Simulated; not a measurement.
# CH3Ga (triplet): CAM-B3LYP, wB97M-V, B2PLYP, RPA-PBE over vertical spin and charge gaps and displaced geometries, cc-pVDZ, part 2 of 3

Gaussian basis; cc-pVDZ, all electrons in the functionals, frozen cores in the correlation of double hybrids and RPA. Earlier steps stand in the parts before.

### 11 wB97M-V, displaced geometry v1

Contents of in.yaml:

```yaml
crystal:
  periodic: [false, false, false]
  atoms:
    - {symbol: C, position_ang: [0.001952, -0.075878, 1.634425]}
    - {symbol: Ga, position_ang: [0.001119, 0.006046, -0.287838]}
    - {symbol: H, position_ang: [0.049083, 0.390491, 2.579729]}
    - {symbol: H, position_ang: [-0.053694, 1.413426, -0.983795]}
    - {symbol: H, position_ang: [-0.096078, -1.317967, -1.161022]}
basis:
  gaussian: {orbitals: cc-pVDZ}
magnetization: {spin_polarized: true, initial_magnetization: 2}
hamiltonian: {xc: {name: wB97M-V}}
output: {forces: true, orbitals: {seedname: orbitals}}
```

Run with:

```
> dft run in.yaml --threads 1 --pin off --events-out ev --progress --plain --max-ram 2393MiB
```

The program printed:

```text
Functional definition: wB97M-V
  name "wB97M-V"
  cite "Mardirossian & Head-Gordon, J. Chem. Phys. 144, 214110 (2016) doi:10.1063/1.4952647"
  cite "Becke, J. Chem. Phys. 107, 8554 (1997) doi:10.1063/1.475007"
  cite "Vydrov & Van Voorhis, J. Chem. Phys. 133, 244103 (2010) doi:10.1063/1.3521275"
  # Of w^i u^j: cxij and so on, Table III.
  parameter omega = 0.3/bohr
  parameter cx = 0.15
  parameter cx01 = 1.007
  parameter cx10 = 0.259
  parameter css00 = 0.443
  parameter css04 = -1.437
  parameter css10 = -4.535
  parameter css20 = -3.390
  parameter css43 = 4.278
  parameter cos00 = 1.000
  parameter cos10 = 1.358
  parameter cos20 = 2.924
  parameter cos21 = -8.812
  parameter cos60 = -1.390
  parameter cos61 = 9.142
  parameter b = 6.0
  parameter c = 0.01
  gx(w, u) = 1 - cx + cx01*u + cx10*w
  gss(w, u) = css00 + css04*u^4 + css10*w + css20*w^2 + css43*w^4*u^3
  gos(w, u) = cos00 + cos10*w + (cos20 + cos21*u)*w^2 + (cos60 + cos61*u)*w^6
  exchange = spin_sum(e_x_unif_sr(omega)*gx(b97_w, b97_u_x)) + cx*exact_x_sr(omega) + exact_x_lr(omega)
  correlation = spin_sum(e_c_pw_mod_same_spin*gss(b97_w, b97_u_same))
      + integral(e_c_pw_mod_opposite_spin*gos(b97_w_opposite, b97_u_opposite)) + vv10(b, c)
585 factors; integrals over basis functions are off by at most 8.0e-4 eV
181 factors; integrals over basis functions are off by at most 5.2e-6 eV
mean field evaluation 1: about -53453.9785 eV, gradient 1.3e1 eV
mean field evaluation 2: about -53454.6772 eV, gradient 8.2e0 eV
mean field evaluation 4: about -53455.0943 eV, gradient 2.9e-1 eV
mean field evaluation 8: about -53455.1230 eV, gradient 4.5e-2 eV
mean field evaluation 16: about -53455.1231 eV, gradient 2.4e-5 eV
mean field -53455.12306747 eV, -1964.4395395456 hartree, gradient 2.4e-5 eV, S^2 2.006219; 0 other end points of the search recorded, 0 dependent functions left out
the calculation of the forces begins
reference -53455.12311021 eV, -1964.4395411164 hartree; 21, 19 occupied and 35, 37 virtual orbitals, 585 factors
Total energy: -53455.12311021 eV, -1964.4395411164 hartree
Atom 0 at     0.001952    -0.075878     1.634425 Å, force     0.020648    -0.664660    -1.576554 eV/Å
Atom 1 at     0.001119     0.006046    -0.287838 Å, force    -0.283276    -0.228181    -0.252727 eV/Å
Atom 2 at     0.049083     0.390491     2.579729 Å, force     0.054586     0.649012     1.427830 eV/Å
Atom 3 at    -0.053694     1.413426    -0.983795 Å, force     0.095606    -0.044691     0.079101 eV/Å
Atom 4 at    -0.096078    -1.317967    -1.161022 Å, force     0.112435     0.288519     0.322351 eV/Å
Dipole moment:     0.040480     0.074964     0.081188 e Å
```

It took 4.7 s on 1 thread of Intel Xeon 6975P-C, shared host; peak memory 0.25 GiB.

From the report: ⟨S²⟩ of the determinant 2.006 (pure triplet: 2.00).

From charge 0, triplet: +1.1 kcal/mol.

### 12 wB97M-V, displaced geometry v2

Contents of in.yaml:

```yaml
crystal:
  periodic: [false, false, false]
  atoms:
    - {symbol: C, position_ang: [0.138026, -0.093407, 1.614560]}
    - {symbol: Ga, position_ang: [-0.026848, 0.013033, -0.284957]}
    - {symbol: H, position_ang: [0.049772, 0.305744, 2.617044]}
    - {symbol: H, position_ang: [0.132881, 1.336224, -0.958069]}
    - {symbol: H, position_ang: [0.029822, -1.430481, -1.186689]}
basis:
  gaussian: {orbitals: cc-pVDZ}
magnetization: {spin_polarized: true, initial_magnetization: 2}
hamiltonian: {xc: {name: wB97M-V}}
output: {forces: true, orbitals: {seedname: orbitals}}
```

The command is unchanged.

The program printed:

```text
Functional definition: wB97M-V
  name "wB97M-V"
  cite "Mardirossian & Head-Gordon, J. Chem. Phys. 144, 214110 (2016) doi:10.1063/1.4952647"
  cite "Becke, J. Chem. Phys. 107, 8554 (1997) doi:10.1063/1.475007"
  cite "Vydrov & Van Voorhis, J. Chem. Phys. 133, 244103 (2010) doi:10.1063/1.3521275"
  # Of w^i u^j: cxij and so on, Table III.
  parameter omega = 0.3/bohr
  parameter cx = 0.15
  parameter cx01 = 1.007
  parameter cx10 = 0.259
  parameter css00 = 0.443
  parameter css04 = -1.437
  parameter css10 = -4.535
  parameter css20 = -3.390
  parameter css43 = 4.278
  parameter cos00 = 1.000
  parameter cos10 = 1.358
  parameter cos20 = 2.924
  parameter cos21 = -8.812
  parameter cos60 = -1.390
  parameter cos61 = 9.142
  parameter b = 6.0
  parameter c = 0.01
  gx(w, u) = 1 - cx + cx01*u + cx10*w
  gss(w, u) = css00 + css04*u^4 + css10*w + css20*w^2 + css43*w^4*u^3
  gos(w, u) = cos00 + cos10*w + (cos20 + cos21*u)*w^2 + (cos60 + cos61*u)*w^6
  exchange = spin_sum(e_x_unif_sr(omega)*gx(b97_w, b97_u_x)) + cx*exact_x_sr(omega) + exact_x_lr(omega)
  correlation = spin_sum(e_c_pw_mod_same_spin*gss(b97_w, b97_u_same))
      + integral(e_c_pw_mod_opposite_spin*gos(b97_w_opposite, b97_u_opposite)) + vv10(b, c)
585 factors; integrals over basis functions are off by at most 8.8e-4 eV
181 factors; integrals over basis functions are off by at most 5.5e-6 eV
mean field evaluation 1: about -53453.8467 eV, gradient 1.3e1 eV
mean field evaluation 2: about -53454.5336 eV, gradient 8.0e0 eV
mean field evaluation 4: about -53454.9363 eV, gradient 2.9e-1 eV
mean field evaluation 8: about -53454.9630 eV, gradient 4.3e-2 eV
mean field evaluation 16: about -53454.9631 eV, gradient 3.7e-5 eV
mean field -53454.96306108 eV, -1964.4336594193 hartree, gradient 3.8e-5 eV, S^2 2.006281; 0 other end points of the search recorded, 0 dependent functions left out
the calculation of the forces begins
reference -53454.96310386 eV, -1964.4336609916 hartree; 21, 19 occupied and 35, 37 virtual orbitals, 585 factors
Total energy: -53454.96310386 eV, -1964.4336609916 hartree
Atom 0 at     0.138026    -0.093407     1.614560 Å, force    -0.234301    -0.164389    -0.264555 eV/Å
Atom 1 at    -0.026848     0.013033    -0.284957 Å, force     0.516048    -2.292591    -0.499512 eV/Å
Atom 2 at     0.049772     0.305744     2.617044 Å, force     0.044135     0.122310     0.414394 eV/Å
Atom 3 at     0.132881     1.336224    -0.958069 Å, force    -0.103173     1.050377    -0.530278 eV/Å
Atom 4 at     0.029822    -1.430481    -1.186689 Å, force    -0.222709     1.284294     0.879951 eV/Å
Dipole moment:    -0.092769     0.145884     0.104884 e Å
```

Run time: 4.6 s. Hardware: 1 thread of Intel Xeon 6975P-C, shared host; peak memory 0.25 GiB.

From the report: ⟨S²⟩ of the determinant 2.006 (pure triplet: 2.00).

From charge 0, triplet: +4.8 kcal/mol.

### 13 B2PLYP, charge 0, triplet

Contents of in.yaml:

```yaml
crystal:
  periodic: [false, false, false]
  atoms:
    - {symbol: C, position_ang: [0.000000, -0.088918, 1.623428]}
    - {symbol: Ga, position_ang: [0.000000, 0.009148, -0.287682]}
    - {symbol: H, position_ang: [0.000000, 0.334283, 2.622499]}
    - {symbol: H, position_ang: [0.000000, 1.420032, -0.970828]}
    - {symbol: H, position_ang: [0.000000, -1.327540, -1.096565]}
basis:
  gaussian: {orbitals: cc-pVDZ}
magnetization: {spin_polarized: true, initial_magnetization: 2}
hamiltonian: {xc: {name: B2PLYP}}
correlation: {electrons: outside_noble_gas}
```

Launched as before.

The program printed, cut to the lines that bear on the results:

```text
Functional definition: B2PLYP
  name "B2PLYP"
  cite "Grimme, J. Chem. Phys. 124, 034108 (2006) doi:10.1063/1.2148954"
  cite "Becke, Phys. Rev. A 38, 3098 (1988) doi:10.1103/PhysRevA.38.3098"
  cite "Lee, Yang & Parr, Phys. Rev. B 37, 785 (1988) doi:10.1103/PhysRevB.37.785"
[...]
585 factors; integrals over basis functions are off by at most 7.7e-4 eV
[...]
mean field -53444.70997744 eV, -1964.0568655452 hartree, gradient 6.9e-6 eV, S^2 2.011605; 0 other end points of the search recorded, 0 dependent functions left out
15 core orbitals not correlated: weight in the atoms' cores, before any rotation towards them, 0.993 or more for the frozen orbitals, at most 0.009 for the correlated occupied ones
reference -53444.71011706 eV, -1964.0568706762 hartree; 6, 4 occupied and 35, 37 virtual orbitals, 585 factors
second order -5.14700978 eV of doubles, -0.00000000 eV of singles
Total energy: -53446.09980970 eV, -1964.1079409388 hartree
```

Run time: 1.4 s. Hardware: 1 thread of Intel Xeon 6975P-C, shared host.

From the report: ⟨S²⟩ of the determinant 2.012 (pure triplet: 2.00).

### 14 B2PLYP, charge 0, singlet

Edit in.yaml of step 13 so:

```diff
@@ -10,3 +10,3 @@
   gaussian: {orbitals: cc-pVDZ}
-magnetization: {spin_polarized: true, initial_magnetization: 2}
+magnetization: {spin_polarized: true, initial_magnetization: 0}
 hamiltonian: {xc: {name: B2PLYP}}
```

Same command.

The program printed, cut to the lines that bear on the results:

```text
Functional definition: B2PLYP
  name "B2PLYP"
  cite "Grimme, J. Chem. Phys. 124, 034108 (2006) doi:10.1063/1.2148954"
  cite "Becke, Phys. Rev. A 38, 3098 (1988) doi:10.1103/PhysRevA.38.3098"
  cite "Lee, Yang & Parr, Phys. Rev. B 37, 785 (1988) doi:10.1103/PhysRevB.37.785"
[...]
585 factors; integrals over basis functions are off by at most 7.7e-4 eV
[...]
mean field -53444.24568990 eV, -1964.0398032930 hartree, gradient 5.6e-8 eV, S^2 0.980444; 5 other end points of the search recorded, 0 dependent functions left out
15 core orbitals not correlated: weight in the atoms' cores, before any rotation towards them, 0.995 or more for the frozen orbitals, at most 0.005 for the correlated occupied ones
reference -53444.24582967 eV, -1964.0398084296 hartree; 5, 5 occupied and 36, 36 virtual orbitals, 585 factors
second order -5.28136222 eV of doubles, -0.00000000 eV of singles
Total energy: -53445.67179747 eV, -1964.0922117797 hartree
```

Wall time 6.5 s (1 thread of Intel Xeon 6975P-C, shared host).

From the report: ⟨S²⟩ of the determinant 0.980 (pure singlet: 0.00). The determinant of B2PLYP (⟨S²⟩ 0.98) is far from a pure spin state, so its energy mixes those of several spin states; that is harmless only where they are near-degenerate.

From charge 0, triplet: +9.9 kcal/mol.

### 15 B2PLYP, charge 0, quintet

Edit in.yaml of step 14 so:

```diff
@@ -10,3 +10,3 @@
   gaussian: {orbitals: cc-pVDZ}
-magnetization: {spin_polarized: true, initial_magnetization: 0}
+magnetization: {spin_polarized: true, initial_magnetization: 4}
 hamiltonian: {xc: {name: B2PLYP}}
```

The command is unchanged.

The program printed, cut to the lines that bear on the results:

```text
Functional definition: B2PLYP
  name "B2PLYP"
  cite "Grimme, J. Chem. Phys. 124, 034108 (2006) doi:10.1063/1.2148954"
  cite "Becke, Phys. Rev. A 38, 3098 (1988) doi:10.1103/PhysRevA.38.3098"
  cite "Lee, Yang & Parr, Phys. Rev. B 37, 785 (1988) doi:10.1103/PhysRevB.37.785"
[...]
585 factors; integrals over basis functions are off by at most 7.7e-4 eV
[...]
mean field -53438.80174116 eV, -1963.8397418668 hartree, gradient 7.4e-6 eV, S^2 6.029990; 4 other end points of the search recorded, 0 dependent functions left out
15 core orbitals not correlated: weight in the atoms' cores, before any rotation towards them, 0.993 or more for the frozen orbitals, at most 0.006 for the correlated occupied ones
reference -53438.80188884 eV, -1963.8397472941 hartree; 7, 3 occupied and 34, 38 virtual orbitals, 585 factors
second order -4.99428993 eV of doubles, -0.00000000 eV of singles
Total energy: -53440.15034713 eV, -1963.8893022220 hartree
```

Run time: 2.9 s. Hardware: 1 thread of Intel Xeon 6975P-C, shared host.

From the report: ⟨S²⟩ of the determinant 6.030 (pure quintet: 6.00).

From charge 0, triplet: +137.2 kcal/mol.

### 16 B2PLYP, charge 1, doublet

Edit in.yaml of step 15 so:

```diff
@@ -10,3 +10,4 @@
   gaussian: {orbitals: cc-pVDZ}
-magnetization: {spin_polarized: true, initial_magnetization: 4}
+total_charge: 1
+magnetization: {spin_polarized: true, initial_magnetization: 1}
 hamiltonian: {xc: {name: B2PLYP}}
```

Launched as before.

The program printed, cut to the lines that bear on the results:

```text
Functional definition: B2PLYP
  name "B2PLYP"
  cite "Grimme, J. Chem. Phys. 124, 034108 (2006) doi:10.1063/1.2148954"
  cite "Becke, Phys. Rev. A 38, 3098 (1988) doi:10.1103/PhysRevA.38.3098"
  cite "Lee, Yang & Parr, Phys. Rev. B 37, 785 (1988) doi:10.1103/PhysRevB.37.785"
[...]
585 factors; integrals over basis functions are off by at most 7.7e-4 eV
[...]
mean field -53435.54590121 eV, -1963.7200919556 hartree, gradient 8.1e-6 eV, S^2 0.773076; 4 other end points of the search recorded, 0 dependent functions left out
15 core orbitals not correlated: weight in the atoms' cores, before any rotation towards them, 0.984 or more for the frozen orbitals, at most 0.016 for the correlated occupied ones
reference -53435.54603783 eV, -1963.7200969764 hartree; 5, 4 occupied and 36, 37 virtual orbitals, 585 factors
second order -4.87025817 eV of doubles, -0.00000000 eV of singles
Total energy: -53436.86100754 eV, -1963.7684212218 hartree
```

Wall time 2.5 s (1 thread of Intel Xeon 6975P-C, shared host).

From the report: ⟨S²⟩ of the determinant 0.773 (pure doublet: 0.75).

From charge 0, triplet: +213.1 kcal/mol.

### 17 B2PLYP, charge 1, quartet

Edit in.yaml of step 16 so:

```diff
@@ -11,3 +11,3 @@
 total_charge: 1
-magnetization: {spin_polarized: true, initial_magnetization: 1}
+magnetization: {spin_polarized: true, initial_magnetization: 3}
 hamiltonian: {xc: {name: B2PLYP}}
```

Launched as before.

The program printed, cut to the lines that bear on the results:

```text
Functional definition: B2PLYP
  name "B2PLYP"
  cite "Grimme, J. Chem. Phys. 124, 034108 (2006) doi:10.1063/1.2148954"
  cite "Becke, Phys. Rev. A 38, 3098 (1988) doi:10.1103/PhysRevA.38.3098"
  cite "Lee, Yang & Parr, Phys. Rev. B 37, 785 (1988) doi:10.1103/PhysRevB.37.785"
[...]
585 factors; integrals over basis functions are off by at most 7.7e-4 eV
[...]
mean field -53433.74909937 eV, -1963.6540607057 hartree, gradient 5.5e-6 eV, S^2 3.792622; 2 other end points of the search recorded, 0 dependent functions left out
15 core orbitals not correlated: weight in the atoms' cores, before any rotation towards them, 0.994 or more for the frozen orbitals, at most 0.004 for the correlated occupied ones
reference -53433.74923418 eV, -1963.6540656600 hartree; 6, 3 occupied and 35, 38 virtual orbitals, 585 factors
second order -4.57098673 eV of doubles, -0.00000000 eV of singles
Total energy: -53434.98340059 eV, -1963.6994204392 hartree
```

It took 2.4 s on 1 thread of Intel Xeon 6975P-C, shared host.

From the report: ⟨S²⟩ of the determinant 3.793 (pure quartet: 3.75).

From charge 0, triplet: +256.4 kcal/mol.

### 18 B2PLYP, displaced geometry v1

Contents of in.yaml:

```yaml
crystal:
  periodic: [false, false, false]
  atoms:
    - {symbol: C, position_ang: [0.001952, -0.075878, 1.634425]}
    - {symbol: Ga, position_ang: [0.001119, 0.006046, -0.287838]}
    - {symbol: H, position_ang: [0.049083, 0.390491, 2.579729]}
    - {symbol: H, position_ang: [-0.053694, 1.413426, -0.983795]}
    - {symbol: H, position_ang: [-0.096078, -1.317967, -1.161022]}
basis:
  gaussian: {orbitals: cc-pVDZ}
magnetization: {spin_polarized: true, initial_magnetization: 2}
hamiltonian: {xc: {name: B2PLYP}}
correlation: {electrons: outside_noble_gas}
```

Same command.

The program printed, cut to the lines that bear on the results:

```text
Functional definition: B2PLYP
  name "B2PLYP"
  cite "Grimme, J. Chem. Phys. 124, 034108 (2006) doi:10.1063/1.2148954"
  cite "Becke, Phys. Rev. A 38, 3098 (1988) doi:10.1103/PhysRevA.38.3098"
  cite "Lee, Yang & Parr, Phys. Rev. B 37, 785 (1988) doi:10.1103/PhysRevB.37.785"
[...]
585 factors; integrals over basis functions are off by at most 8.0e-4 eV
[...]
mean field -53444.67280163 eV, -1964.0554993596 hartree, gradient 8.7e-6 eV, S^2 2.011390; 0 other end points of the search recorded, 0 dependent functions left out
15 core orbitals not correlated: weight in the atoms' cores, before any rotation towards them, 0.994 or more for the frozen orbitals, at most 0.008 for the correlated occupied ones
reference -53444.67294128 eV, -1964.0555044916 hartree; 6, 4 occupied and 35, 37 virtual orbitals, 585 factors
second order -5.13408647 eV of doubles, -0.00000000 eV of singles
Total energy: -53446.05914463 eV, -1964.1064465250 hartree
```

Wall time 1.4 s (1 thread of Intel Xeon 6975P-C, shared host).

From the report: ⟨S²⟩ of the determinant 2.011 (pure triplet: 2.00).

From charge 0, triplet: +0.9 kcal/mol.

### 19 B2PLYP, displaced geometry v2

Contents of in.yaml:

```yaml
crystal:
  periodic: [false, false, false]
  atoms:
    - {symbol: C, position_ang: [0.138026, -0.093407, 1.614560]}
    - {symbol: Ga, position_ang: [-0.026848, 0.013033, -0.284957]}
    - {symbol: H, position_ang: [0.049772, 0.305744, 2.617044]}
    - {symbol: H, position_ang: [0.132881, 1.336224, -0.958069]}
    - {symbol: H, position_ang: [0.029822, -1.430481, -1.186689]}
basis:
  gaussian: {orbitals: cc-pVDZ}
magnetization: {spin_polarized: true, initial_magnetization: 2}
hamiltonian: {xc: {name: B2PLYP}}
correlation: {electrons: outside_noble_gas}
```

The command is unchanged.

The program printed, cut to the lines that bear on the results:

```text
Functional definition: B2PLYP
  name "B2PLYP"
  cite "Grimme, J. Chem. Phys. 124, 034108 (2006) doi:10.1063/1.2148954"
  cite "Becke, Phys. Rev. A 38, 3098 (1988) doi:10.1103/PhysRevA.38.3098"
  cite "Lee, Yang & Parr, Phys. Rev. B 37, 785 (1988) doi:10.1103/PhysRevB.37.785"
[...]
585 factors; integrals over basis functions are off by at most 8.8e-4 eV
[...]
mean field -53444.50369561 eV, -1964.0492848278 hartree, gradient 3.2e-6 eV, S^2 2.011569; 0 other end points of the search recorded, 0 dependent functions left out
15 core orbitals not correlated: weight in the atoms' cores, before any rotation towards them, 0.994 or more for the frozen orbitals, at most 0.009 for the correlated occupied ones
reference -53444.50383554 eV, -1964.0492899704 hartree; 6, 4 occupied and 35, 37 virtual orbitals, 585 factors
second order -5.16225000 eV of doubles, -0.00000000 eV of singles
Total energy: -53445.89764304 eV, -1964.1005114513 hartree
```

Wall time 1.3 s (1 thread of Intel Xeon 6975P-C, shared host).

From the report: ⟨S²⟩ of the determinant 2.012 (pure triplet: 2.00).

From charge 0, triplet: +4.7 kcal/mol.

### 20 RPA-PBE, charge 0, triplet

Contents of in.yaml:

```yaml
crystal:
  periodic: [false, false, false]
  atoms:
    - {symbol: C, position_ang: [0.000000, -0.088918, 1.623428]}
    - {symbol: Ga, position_ang: [0.000000, 0.009148, -0.287682]}
    - {symbol: H, position_ang: [0.000000, 0.334283, 2.622499]}
    - {symbol: H, position_ang: [0.000000, 1.420032, -0.970828]}
    - {symbol: H, position_ang: [0.000000, -1.327540, -1.096565]}
basis:
  gaussian: {orbitals: cc-pVDZ}
magnetization: {spin_polarized: true, initial_magnetization: 2}
hamiltonian: {xc: {name: PBE}}
correlation: {method: rpa, electrons: outside_noble_gas}
```

Same command.

The program printed, cut to the lines that bear on the results:

```text
Functional definition: PBE
  name "PBE"
  cite "Perdew, Burke & Ernzerhof, Phys. Rev. Lett. 77, 3865 (1996) doi:10.1103/PhysRevLett.77.3865"
  parent pbe
[...]
585 factors; integrals over basis functions are off by at most 7.7e-4 eV
[...]
mean field -53449.11312268 eV, -1964.2186781484 hartree, gradient 6.0e-6 eV, S^2 2.007172; 0 other end points of the search recorded, 0 dependent functions left out
15 core orbitals not correlated: weight in the atoms' cores, before any rotation towards them, 0.985 or more for the frozen orbitals, at most 0.017 for the correlated occupied ones
reference -53407.55027268 eV, -1962.6912715833 hartree; 6, 4 occupied and 35, 37 virtual orbitals, 585 factors
Total energy: -53416.23952935 eV, -1963.0105958761 hartree
```

Wall time 1.1 s (1 thread of Intel Xeon 6975P-C, shared host).

From the report: ⟨S²⟩ of the determinant 2.007 (pure triplet: 2.00).

### 21 RPA-PBE, charge 0, singlet

Edit in.yaml of step 20 so:

```diff
@@ -10,3 +10,3 @@
   gaussian: {orbitals: cc-pVDZ}
-magnetization: {spin_polarized: true, initial_magnetization: 2}
+magnetization: {spin_polarized: true, initial_magnetization: 0}
 hamiltonian: {xc: {name: PBE}}
```

Same command.

The program printed, cut to the lines that bear on the results:

```text
Functional definition: PBE
  name "PBE"
  cite "Perdew, Burke & Ernzerhof, Phys. Rev. Lett. 77, 3865 (1996) doi:10.1103/PhysRevLett.77.3865"
  parent pbe
[...]
585 factors; integrals over basis functions are off by at most 7.7e-4 eV
[...]
mean field -53448.74695999 eV, -1964.2052219176 hartree, gradient 1.3e-6 eV, S^2 0.941902; 13 other end points of the search recorded, 0 dependent functions left out
15 core orbitals not correlated: weight in the atoms' cores, before any rotation towards them, 0.989 or more for the frozen orbitals, at most 0.011 for the correlated occupied ones
reference -53406.72046515 eV, -1962.6607767189 hartree; 5, 5 occupied and 36, 36 virtual orbitals, 585 factors
Total energy: -53415.79281781 eV, -1962.9941795297 hartree
```

It took 7.5 s on 1 thread of Intel Xeon 6975P-C, shared host.

From the report: ⟨S²⟩ of the determinant 0.942 (pure singlet: 0.00). The determinant of RPA-PBE (⟨S²⟩ 0.94) is far from a pure spin state, so its energy mixes those of several spin states; that is harmless only where they are near-degenerate.

From charge 0, triplet: +10.3 kcal/mol.

(Continued in part 3 of 3.)
